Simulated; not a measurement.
# ZrHF2: one candidate of a structure search

Aim: relax a trial structure of ZrHF2 and see where it ends.

Method: DFT PBE, scalar-relativistic, plane waves, PAW.

## Step 1: The starting structure

The structure is cubic, space group Fd-3m (No. 227). The conventional cell has a = 7.286 Å, b = 7.286 Å, c = 7.286 Å, α = 90.00°, β = 90.00°, γ = 90.00°. Around Zr (site symmetry -43m) lie 12 F at 3.02 Å and 4 Zr at 3.16 Å and 4 H at 3.16 Å. Around H (site symmetry -43m) lie 4 F at 1.58 Å. F (site symmetry -3m) has 2 H at 1.58 Å in its first shell of neighbours.

Structure file:

```
Zr H F
1.0
     0.00000    3.64310    3.64310
     3.64310    0.00000    3.64310
     3.64310    3.64310    0.00000
Zr H F
2 2 4
Cartesian
  1.8216 1.8216 1.8216
  0.0000 0.0000 0.0000
  5.4647 5.4647 5.4647
  3.6431 3.6431 3.6431
  4.5539 4.5539 4.5539
  4.5539 2.7323 2.7323
  2.7323 4.5539 2.7323
  2.7323 2.7323 4.5539
```

A structure generator made this guess: species swapped into a database cell of CsNbN2 (Fd-3m, No. 227), with Zr on the Cs sites, H on the Nb sites and F on the N sites. The dimensions are guesses.

## Step 2: A first look at the guess

File input.yaml:

```yaml
crystal:
  lattice:
    - [0.0, 3.64310015, 3.64310015]
    - [3.64310015, 0.0, 3.64310015]
    - [3.64310015, 3.64310015, 0.0]
  atoms:
    - { symbol: Zr, position: [0.25, 0.25, 0.25] }
    - { symbol: Zr, position: [0.0, 0.0, 0.0] }
    - { symbol: H, position: [0.75, 0.75, 0.75] }
    - { symbol: H, position: [0.5, 0.5, 0.5] }
    - { symbol: F, position: [0.625, 0.625, 0.625] }
    - { symbol: F, position: [0.125, 0.625, 0.625] }
    - { symbol: F, position: [0.625, 0.125, 0.625] }
    - { symbol: F, position: [0.625, 0.625, 0.125] }
basis:
  ecutwfc: 420
kpoints:
  mp_grid: { grid: [4, 4, 4] }
hamiltonian:
  xc: pbe
scf:
  occupations: { method: gaussian, width: 0.1 }
  lower_state_search: "off"
output:
  forces: true
  stress: true
  eigenvalues: true
```

Command:

```console
$ dft run input.yaml --threads 1 --pin off --max-ram 2560MiB --backend cpu --events-out ev --progress --plain --runs-dir out
```

Output (excerpt; [...] marks lines left out):

```text
[...]
SCF converged after 7 iterations
Free energy (F): -11626.663543 eV
[...]
E sigma→0 (E₀):  -11626.627920 eV
Entropy (-TS):   -0.071245 eV (-8.906 meV/atom)
Fermi energy:    9.329317 eV
[...]
--- Forces (eV/Å), atoms counted from 1 ---
  atom   1  Zr    -0.00000000    -0.00000000    -0.00000000
  atom   2  Zr     0.00000000     0.00000000     0.00000000
  atom   3  H      0.00000000    -0.00000000    -0.00000000
  atom   4  H     -0.00000000     0.00000000     0.00000000
  atom   5  F      0.00000000    -0.00000000     0.00000000
  atom   6  F      0.00000000    -0.00000000     0.00000000
  atom   7  F      0.00000000    -0.00000000     0.00000000
  atom   8  F      0.00000000    -0.00000000     0.00000000
[...]
--- Stress (GPa, compression-positive) ---
       -7.583134      -0.000000      -0.000000
       -0.000000      -7.583134      -0.000000
       -0.000000       0.000000      -7.583134
  P = ⅓ Tr σ = -7.5831 GPa (-75.831 kbar)
--- Band table (eV; the first three rows and the last of 8) ---
[...]
```

Wall time 4.5 s (1 thread of Intel Xeon at 2.50GHz (Skylake/Cascade Lake), shared host); peak memory 0.37 GiB.

From the probe: pressure -7.6 GPa, largest force 0.00 eV/Å, gap on this mesh none (metal). A cheap, loose relaxation comes first.

[end of part 1 of 3]
